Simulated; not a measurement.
# AlGaH (doublet): trial inputs and their diagnosis

4 inputs are run for AlGaH (doublet) as typed; the log has to tell whether the result can be used and what must change.

Computed with an electronic-structure code, Gaussian basis. Level: the settings change from run to run.

23 further runs of the same task are left out: 2 for a known fault of the program, 7 that didn't finish, 14 set aside as unsound or not needed.

## (1) What is computed

The geometry is a PBE0/def2-TZVP stationary point (not a proven minimum) of the parent state, kept for this charge and spin. No spin-orbit coupling is included. The filled d shell of Ga may be among the frozen orbitals whatever the setting's name suggests; the logs give the count.

3 atoms, charge 0, spin multiplicity 2.

Atoms are counted from 1 here; the program's logs count them from 0.

Bond lengths: Al1–Ga2 2.308 Å, Ga2–H3 1.559 Å. Angles: Al1–Ga2–H3 180.0°.

As a file:

```xyz
3
AlGaH
Al    0.0000    0.0000    2.0585
Ga    0.0000    0.0000   -0.2499
H     0.0000    0.0000   -1.8086
```

## (2) Attempt 1

Input file in.yaml:

```yaml
crystal:
  periodic: [false, false, false]
  atoms:
    - {symbol: Al, position_ang: [0.000000, 0.000000, 2.058500]}
    - {symbol: Ga, position_ang: [0.000000, 0.000000, -0.249900]}
    - {symbol: H, position_ang: [0.000000, 0.000000, -1.808600]}
basis:
  gaussian: {orbitals: STO-3G}
magnetization: {spin_polarized: false, initial_magnetization: 1}
correlation: {method: sc_nevpt2, electrons: outside_noble_gas, active_space: {window: {electrons: 3, orbitals: 3}, states: [{multiplicity: 2, weights: [1, 1]}], root: 5}}
scf: {lower_state_search: light}
```

The run is started by

```sh
$ dft run in.yaml --threads 1 --pin off --events-out ev --progress --plain --max-ram 2393MiB
```

Standard output:

```text
Error: the active space averages no state 5, counted from zero
```

Wall time 0.03 s (1 thread of Arm Neoverse V1, shared host).

Diagnosis: The run was refused. The root asked for lies beyond the states averaged. To mend it, average more states or name a lower root.

## (3) Attempt 2

Input file in.yaml:

```yaml
crystal:
  periodic: [false, false, false]
  atoms:
    - {symbol: Al, position_ang: [0.000000, 0.000000, 2.058500]}
    - {symbol: Ga, position_ang: [0.000000, 0.000000, -0.249900]}
    - {symbol: H, position_ang: [0.000000, 0.000000, -1.808600]}
basis:
  gaussian: {orbitals: cc-pVDZ}
magnetization: {spin_polarized: false, initial_magnetization: 1}
correlation: {method: sc_nevpt2, electrons: outside_noble_gas, diis_vectors: 12}
output: {forces: true}
```

Launched as before.

Standard output:

```text
Error: "diis_vectors" apply only to coupled cluster; leave them out
```

It took 0.03 s on 1 thread of Arm Neoverse V1, shared host.

Diagnosis: The run was refused. It says: «"diis_vectors" apply only to coupled cluster».

## (4) Attempt 3

Input file in.yaml:

```yaml
crystal:
  periodic: [false, false, false]
  atoms:
    - {symbol: Al, position_ang: [0.300000, 0.300000, -0.199900]}
    - {symbol: Ga, position_ang: [0.000000, 0.000000, -0.249900]}
    - {symbol: H, position_ang: [0.000000, 0.000000, -1.808600]}
basis:
  gaussian: {orbitals: STO-3G}
magnetization: {spin_polarized: false, initial_magnetization: 1}
correlation: {active_space: {window: {electrons: 3, orbitals: 3}}}
```

Same command.

Standard output:

```text
Functional definition: HF
  name "HF"
  cite "Fock, Z. Phys. 61, 126 (1930) doi:10.1007/BF01340294"
  parent pbe
  exchange = exact_x
  correlation = 0
308 factors; integrals over basis functions are off by at most 8.4e-5 eV
mean field evaluation 1: about -56722.6130 eV, gradient 1.9e2 eV
mean field evaluation 2: about -56723.2493 eV, gradient 2.0e2 eV
mean field evaluation 4: about -56804.4584 eV, gradient 7.6e0 eV
mean field evaluation 8: about -56804.8934 eV, gradient 1.5e-1 eV
mean field evaluation 16: about -56788.5609 eV, gradient 5.0e1 eV
mean field evaluation 32: about -56776.8285 eV, gradient 5.1e1 eV
mean field evaluation 64: about -56804.4587 eV, gradient 7.6e0 eV
mean field -56804.89381005 eV, -2087.5413437793 hartree, gradient 1.4e-6 eV, S^2 0.750000; 2 other end points of the search recorded, 0 dependent functions left out
reference -56804.89381005 eV, -2087.5413437793 hartree; 23, 22 occupied and 5, 6 virtual orbitals, 308 factors
state -56805.30670456 eV, -2087.5565173728 hartree
Total energy: -56805.30670456 eV, -2087.5565173728 hartree
```

Run time: 0.6 s. Hardware: 1 thread of Arm Neoverse V1, shared host.

Diagnosis: The run converged, which proves nothing about the input. One atom lies on top of another. The shortest distance is 0.43 Å, against 1.56 Å in the geometry of step 1. Its energy belongs to another geometry. To mend it, restore its position.

## (5) Attempt 4

Input file in.yaml:

```yaml
crystal:
  periodic: [false, false, false]
  atoms:
    - {symbol: Al, position_ang: [0.000000, 0.000000, 2.058500]}
    - {symbol: Ga, position_ang: [0.000000, 0.000000, -0.249900]}
    - {symbol: H, position_ang: [0.000000, 0.000000, -1.808600]}
basis:
  gaussian: {orbitals: 6-31G}
magnetization: {spin_polarized: false, initial_magnetization: 1}
correlation: {method: ccsd_t, frozen_orbitals: {Al: 9}}
output: {forces: true}
```

Same command.

Standard output:

```text
Functional definition: HF
  name "HF"
  cite "Fock, Z. Phys. 61, 126 (1930) doi:10.1007/BF01340294"
  parent pbe
  exchange = exact_x
  correlation = 0
Error: "frozen_orbitals" has no count for Ga
```

It took 0.06 s on 1 thread of Arm Neoverse V1, shared host.

**Diagnosis.** The run was refused. The frozen-orbital counts are incomplete or too large. To mend it, leave frozen_orbitals out, or give each element a count that its core has.

## (6) How the runs ended

| attempt | level | ended | cause | time |
| --- | --- | --- | --- | --- |
| 1 | NEVPT2(3,3)/STO-3G | refused | the root asked for lies beyond the states averaged | 0.03 s |
| 2 | 'sc_nevpt2'/cc-pVDZ | refused | "diis_vectors" apply only to coupled cluster | 0.03 s |
| 3 | CASSCF(3,3)/STO-3G | converged | one atom lies on top of another | 0.6 s |
| 4 | CCSD(T) on ROHF/6-31G | refused | the frozen-orbital counts are incomplete or too large | 0.06 s |

3 refused, 1 converged. The input that converges on a wrong geometry or spin is the dangerous one: no error points at it, so geometry and ⟨S²⟩ have to be checked.
